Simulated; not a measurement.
**Ge2H4F2: single points with varied inputs**

Aim: run Ge2H4F2 under a spread of inputs, and see what each costs and gives.

The runs use an electronic-structure code, Gaussian basis; the settings change from run to run.

## (1) The molecule

The geometry comes from an earlier relaxation with PBE0-D4 in a triple-zeta def2 set; it is a stationary point, not always the lowest conformer.

8 atoms, charge 0, spin multiplicity 1.

Atoms are counted from 1 here; the program's logs count them from 0.

Bond lengths: F1–Ge2 1.734 Å, Ge2–F3 1.734 Å, Ge2–Ge4 2.425 Å, Ge2–H5 1.537 Å, Ge4–H6 1.533 Å, Ge4–H7 1.533 Å, Ge4–H8 1.531 Å. Angles: F1–Ge2–F3 104.0°, F1–Ge2–Ge4 108.4°, F1–Ge2–H5 106.2°, F3–Ge2–Ge4 108.4°, F3–Ge2–H5 106.2°, Ge4–Ge2–H5 122.1°, Ge2–Ge4–H6 108.5°, Ge2–Ge4–H7 108.5°, Ge2–Ge4–H8 108.4°, H6–Ge4–H7 110.0°, H6–Ge4–H8 110.7°, H7–Ge4–H8 110.7°.

## (2) RPA/aug-pcseg-2

Set apart from the defaults: atoms shaken by 0.15 Å, density fitting with cc-pVTZ-jkfit, finite nuclei, correlated electrons set to outside_noble_gas.

in.yaml reads:

```yaml
crystal:
  periodic: [false, false, false]
  atoms:
    - {symbol: F, position_ang: [1.149067, -0.934643, 1.794328]}
    - {symbol: Ge, position_ang: [1.075517, -0.516596, 0.308745]}
    - {symbol: F, position_ang: [1.926454, -1.465541, -1.043820]}
    - {symbol: Ge, position_ang: [-1.381365, 0.366236, -0.376961]}
    - {symbol: H, position_ang: [2.366140, 0.777793, 0.389199]}
    - {symbol: H, position_ang: [-1.628681, 1.317214, 0.739251]}
    - {symbol: H, position_ang: [-1.301234, 1.142229, -1.893727]}
    - {symbol: H, position_ang: [-2.036752, -0.571299, -0.544189]}
basis:
  gaussian: {orbitals: aug-pcseg-2, fitting: {mean_field: cc-pVTZ-jkfit}, nuclear_model: gaussian}
hamiltonian: {xc: {name: PBE}}
correlation: {method: rpa, electrons: outside_noble_gas}
```

On the command line:

```sh
dft run in.yaml --threads 2 --pin off --events-out ev --progress --plain --max-ram 32768MiB --backend cuda --devices 0, --max-vram 18GiB
```

Output:

```text
Functional definition: PBE
  name "PBE"
  cite "Perdew, Burke & Ernzerhof, Phys. Rev. Lett. 77, 3865 (1996) doi:10.1103/PhysRevLett.77.3865"
  parent pbe
  parameter kappa = 0.804
  parameter beta = 0.06672455060314922
  exchange = pbe_x(kappa = kappa, mu = beta*pi^2/3)
  correlation = pbe_c(beta = beta)
692 factors; integrals over basis functions are off by at most 8.4e-1 eV
mean field evaluation 1: about -118510.1722 eV, gradient 6.0e1 eV
mean field evaluation 2: about -118510.1714 eV, gradient 6.0e1 eV
mean field evaluation 4: about -118513.9398 eV, gradient 2.7e1 eV
mean field evaluation 8: about -118515.3563 eV, gradient 4.6e-1 eV
mean field evaluation 16: about -118515.3566 eV, gradient 7.0e-5 eV
mean field -118515.35661468 eV, -4355.3590229955 hartree, gradient 7.1e-6 eV, S^2 0.000000; 0 other end points of the search recorded, 0 dependent functions left out
30 core orbitals not correlated: weight in the atoms' cores, before any rotation towards them, 0.547 or more for the frozen orbitals, at most 0.446 for the correlated occupied ones
reference -118419.93264191 eV, -4351.8522566770 hartree; 13, 13 occupied and 259, 259 virtual orbitals, 692 factors
Total energy: -118452.70284083 eV, -4353.0565392750 hartree
```

It took 11 s on 1 × H100 (card shared with other runs) with 2 threads of AMD EPYC 7R13, shared host; peak host memory 1.1 GiB.

## (3) B97M-V/STO-3G

Options: unrestricted orbitals, atoms shaken by 0.15 Å, high accuracy.

in.yaml reads:

```yaml
crystal:
  periodic: [false, false, false]
  atoms:
    - {symbol: F, position_ang: [0.957932, -1.049861, 2.125870]}
    - {symbol: Ge, position_ang: [0.996798, -0.447965, 0.047627]}
    - {symbol: F, position_ang: [1.519893, -1.467956, -0.770786]}
    - {symbol: Ge, position_ang: [-1.287033, 0.354737, -0.312937]}
    - {symbol: H, position_ang: [2.140198, 0.736983, 0.546125]}
    - {symbol: H, position_ang: [-1.539964, 1.455864, 0.559417]}
    - {symbol: H, position_ang: [-0.935456, 1.006223, -1.981331]}
    - {symbol: H, position_ang: [-1.980356, -0.789932, -0.212655]}
basis:
  gaussian: {orbitals: STO-3G}
magnetization: {spin_polarized: true, initial_magnetization: 0}
hamiltonian: {xc: {name: B97M-V}}
accuracy: high
```

On the command line:

```sh
dft run in.yaml --threads 2 --pin off --events-out ev --progress --plain --max-ram 32768MiB --backend cpu
```

Output:

```text
Functional definition: B97M-V
  name "B97M-V"
  cite "Mardirossian & Head-Gordon, J. Chem. Phys. 142, 074111 (2015) doi:10.1063/1.4907719"
  cite "Becke, J. Chem. Phys. 107, 8554 (1997) doi:10.1063/1.475007"
  cite "Vydrov & Van Voorhis, J. Chem. Phys. 133, 244103 (2010) doi:10.1063/1.3521275"
  # Of w^i u^j: cxij and so on, Table III.
  parameter cx00 = 1.000
  parameter cx01 = 1.308
  parameter cx02 = 1.901
  parameter cx10 = 0.416
  parameter cx11 = 3.070
  parameter css00 = 1.000
  parameter css02 = -1.855
  parameter css10 = -5.668
  parameter css32 = -20.497
  parameter css42 = -20.364
  parameter cos00 = 1.000
  parameter cos01 = 1.573
  parameter cos03 = -6.298
  parameter cos10 = 2.535
  parameter cos32 = -6.427
  parameter b = 6.0
  parameter c = 0.01
  gx(w, u) = cx00 + cx01*u + cx02*u^2 + (cx10 + cx11*u)*w
  gss(w, u) = css00 + css02*u^2 + css10*w + (css32*w^3 + css42*w^4)*u^2
  gos(w, u) = cos00 + cos01*u + cos03*u^3 + cos10*w + cos32*w^3*u^2
  exchange = spin_sum(e_x_unif_s*gx(b97_w, b97_u_x))
  correlation = spin_sum(e_c_pw_mod_same_spin*gss(b97_w, b97_u_same))
      + integral(e_c_pw_mod_opposite_spin*gos(b97_w_opposite, b97_u_opposite)) + vv10(b, c)
823 factors; integrals over basis functions are off by at most 3.4e-8 eV
mean field evaluation 1: about -117096.7339 eV, gradient 9.6e1 eV
mean field evaluation 2: about -116821.0758 eV, gradient 9.9e1 eV
mean field evaluation 4: about -117129.3194 eV, gradient 2.2e1 eV
mean field evaluation 8: about -117140.5723 eV, gradient 5.2e0 eV
mean field evaluation 16: about -117140.7359 eV, gradient 3.1e-3 eV
mean field -117140.73592765 eV, -4304.8426444985 hartree, gradient 4.8e-8 eV, S^2 0.000000; 0 other end points of the search recorded, 0 dependent functions left out
reference -117140.73593114 eV, -4304.8426446268 hartree; 43, 43 occupied and 7, 7 virtual orbitals, 823 factors
Total energy: -117140.73593114 eV, -4304.8426446268 hartree
```

Run time: 23 s. Hardware: 2 threads of AMD EPYC 7R13, shared host; peak memory 0.91 GiB.

⟨S²⟩ 0.000.

## (4) B97M-V/def2-TZVPP

Set apart from the defaults: charge +1, multiplicity 2.

in.yaml reads:

```yaml
crystal:
  periodic: [false, false, false]
  atoms:
    - {symbol: F, position_ang: [1.031701, -1.038397, 1.834545]}
    - {symbol: Ge, position_ang: [1.102943, -0.251646, 0.290489]}
    - {symbol: F, position_ang: [1.643406, -1.496689, -0.789298]}
    - {symbol: Ge, position_ang: [-1.146593, 0.391103, -0.346727]}
    - {symbol: H, position_ang: [2.249929, 0.767623, 0.379921]}
    - {symbol: H, position_ang: [-1.662064, 1.425740, 0.660723]}
    - {symbol: H, position_ang: [-1.098834, 1.005389, -1.750832]}
    - {symbol: H, position_ang: [-2.028287, -0.860224, -0.334623]}
basis:
  gaussian: {orbitals: def2-TZVPP}
total_charge: 1
magnetization: {spin_polarized: true, initial_magnetization: 1}
hamiltonian: {xc: {name: B97M-V}}
```

The command is unchanged.

Output:

```text
Functional definition: B97M-V
  name "B97M-V"
  cite "Mardirossian & Head-Gordon, J. Chem. Phys. 142, 074111 (2015) doi:10.1063/1.4907719"
  cite "Becke, J. Chem. Phys. 107, 8554 (1997) doi:10.1063/1.475007"
  cite "Vydrov & Van Voorhis, J. Chem. Phys. 133, 244103 (2010) doi:10.1063/1.3521275"
  # Of w^i u^j: cxij and so on, Table III.
  parameter cx00 = 1.000
  parameter cx01 = 1.308
  parameter cx02 = 1.901
  parameter cx10 = 0.416
  parameter cx11 = 3.070
  parameter css00 = 1.000
  parameter css02 = -1.855
  parameter css10 = -5.668
  parameter css32 = -20.497
  parameter css42 = -20.364
  parameter cos00 = 1.000
  parameter cos01 = 1.573
  parameter cos03 = -6.298
  parameter cos10 = 2.535
  parameter cos32 = -6.427
  parameter b = 6.0
  parameter c = 0.01
  gx(w, u) = cx00 + cx01*u + cx02*u^2 + (cx10 + cx11*u)*w
  gss(w, u) = css00 + css02*u^2 + css10*w + (css32*w^3 + css42*w^4)*u^2
  gos(w, u) = cos00 + cos01*u + cos03*u^3 + cos10*w + cos32*w^3*u^2
  exchange = spin_sum(e_x_unif_s*gx(b97_w, b97_u_x))
  correlation = spin_sum(e_c_pw_mod_same_spin*gss(b97_w, b97_u_same))
      + integral(e_c_pw_mod_opposite_spin*gos(b97_w_opposite, b97_u_opposite)) + vv10(b, c)
1264 factors; their error is unknown
mean field evaluation 1: about -118493.0966 eV, gradient 6.7e1 eV
mean field evaluation 2: about -118267.0305 eV, gradient 2.3e2 eV
mean field evaluation 4: about -118505.4238 eV, gradient 1.4e1 eV
mean field evaluation 8: about -118506.3565 eV, gradient 2.3e-1 eV
mean field evaluation 16: about -118506.3325 eV, gradient 1.6e-3 eV
mean field -118506.33245291 eV, -4355.0273911673 hartree, gradient 1.7e-5 eV, S^2 0.753195; 2 other end points of the search recorded, 0 dependent functions left out
reference -118506.33250621 eV, -4355.0273931260 hartree; 43, 42 occupied and 171, 172 virtual orbitals, 1264 factors
Total energy: -118506.33250621 eV, -4355.0273931260 hartree
```

Wall time 22 s (2 threads of AMD EPYC 7R13, shared host); peak memory 0.54 GiB.

⟨S²⟩ 0.753.

## (5) BHLYP/pcseg-2

Options: a grid of angular degree 11, D3(BJ) dispersion, high accuracy.

in.yaml, as its differences from that of step 4:

```diff
@@ -12,5 +12,4 @@
 basis:
-  gaussian: {orbitals: def2-TZVPP}
-total_charge: 1
-magnetization: {spin_polarized: true, initial_magnetization: 1}
-hamiltonian: {xc: {name: B97M-V}}
+  gaussian: {orbitals: pcseg-2, final_grid: {core_spheres: 5, valence_spheres: 4, degree: 11}}
+hamiltonian: {xc: {name: BHLYP}, dispersion: d3bj}
+accuracy: high
```

The command is unchanged.

Output:

```text
Functional definition: BHLYP
  name "BHLYP"
  cite "Becke, J. Chem. Phys. 98, 1372 (1993) doi:10.1063/1.464304"
  cite "Becke, Phys. Rev. A 38, 3098 (1988) doi:10.1103/PhysRevA.38.3098"
  cite "Lee, Yang & Parr, Phys. Rev. B 37, 785 (1988) doi:10.1103/PhysRevB.37.785"
  parameter a = 0.5
  exchange = (1 - a)*b88_x + a*exact_x
  correlation = lyp_c
3363 factors; integrals over basis functions are off by at most 1.5e-8 eV
mean field evaluation 1: about -118535.2848 eV, gradient 4.7e1 eV
mean field evaluation 2: about -118533.1040 eV, gradient 6.3e1 eV
mean field evaluation 4: about -118538.5173 eV, gradient 1.6e0 eV
mean field evaluation 8: about -118538.6422 eV, gradient 2.6e-2 eV
mean field evaluation 16: about -118538.6422 eV, gradient 2.1e-5 eV
mean field -118538.64217016 eV, -4356.2147513758 hartree, gradient 4.3e-8 eV, S^2 0.000000; 0 other end points of the search recorded, 0 dependent functions left out
reference -118538.64218823 eV, -4356.2147520400 hartree; 43, 43 occupied and 159, 159 virtual orbitals, 3363 factors
Total energy: -118538.87253673 eV, -4356.2232171912 hartree
```

It took 11 s on 2 threads of AMD EPYC 7R13, shared host; peak memory 1.1 GiB.

## (6) B97/def2-SVP

in.yaml, as its differences from that of step 5:

```diff
@@ -12,4 +12,4 @@
 basis:
-  gaussian: {orbitals: pcseg-2, final_grid: {core_spheres: 5, valence_spheres: 4, degree: 11}}
-hamiltonian: {xc: {name: BHLYP}, dispersion: d3bj}
-accuracy: high
+  gaussian: {orbitals: def2-SVP}
+hamiltonian: {xc: {name: B97}}
+output: {forces: true}
```

The command is unchanged.

Output:

```text
Functional definition: B97
  name "B97"
  cite "Becke, J. Chem. Phys. 107, 8554 (1997) doi:10.1063/1.475007"
  parameter cx = 0.1943
  parameter cx0 = 0.8094
  parameter cx1 = 0.5073
  parameter cx2 = 0.7481
  parameter css0 = 0.1737
  parameter css1 = 2.3487
  parameter css2 = -2.4868
  parameter cos0 = 0.9454
  parameter cos1 = 0.7471
  parameter cos2 = -4.5961
  exchange = spin_sum(e_x_unif_s*poly(b97_u_x, cx0, cx1, cx2)) + cx*exact_x
  correlation = spin_sum(e_c_pw_same_spin*poly(b97_u_same, css0, css1, css2))
      + integral(e_c_pw_opposite_spin*poly(b97_u_opposite, cos0, cos1, cos2))
1088 factors; integrals over basis functions are off by at most 1.4e-3 eV
mean field evaluation 1: about -118508.1547 eV, gradient 4.7e1 eV
mean field evaluation 2: about -118500.4514 eV, gradient 8.6e1 eV
mean field evaluation 4: about -118511.4979 eV, gradient 1.8e0 eV
mean field evaluation 8: about -118511.5333 eV, gradient 7.8e-2 eV
mean field evaluation 16: about -118511.5334 eV, gradient 2.6e-5 eV
mean field -118511.53336529 eV, -4355.2185211718 hartree, gradient 2.6e-5 eV, S^2 0.000000; 0 other end points of the search recorded, 0 dependent functions left out
the calculation of the forces begins
reference -118511.53338761 eV, -4355.2185219920 hartree; 43, 43 occupied and 69, 69 virtual orbitals, 1088 factors
Total energy: -118511.53338761 eV, -4355.2185219920 hartree
Atom 0 at     1.031701    -1.038397     1.834545 Å, force    -0.028108    -0.185093     0.385250 eV/Å
Atom 1 at     1.102943    -0.251646     0.290489 Å, force     0.003251     0.331513    -0.057246 eV/Å
Atom 2 at     1.643406    -1.496689    -0.789298 Å, force     0.126753    -0.300918    -0.277406 eV/Å
Atom 3 at    -1.146593     0.391103    -0.346727 Å, force    -0.001810     0.033335    -0.006113 eV/Å
Atom 4 at     2.249929     0.767623     0.379921 Å, force     0.052666     0.086442    -0.002841 eV/Å
Atom 5 at    -1.662064     1.425740     0.660723 Å, force    -0.059754     0.075264     0.065278 eV/Å
Atom 6 at    -1.098834     1.005389    -1.750832 Å, force    -0.019915     0.045702    -0.105018 eV/Å
Atom 7 at    -2.028287    -0.860224    -0.334623 Å, force    -0.073083    -0.086244    -0.001905 eV/Å
Dipole moment:    -0.283757     0.516249    -0.156324 e Å
```

Run time: 4.8 s. Hardware: 2 threads of AMD EPYC 7R13, shared host; peak memory 0.34 GiB.

Largest force 0.428 eV/Å, dipole 2.93 D.

[end of part 1 of 2]
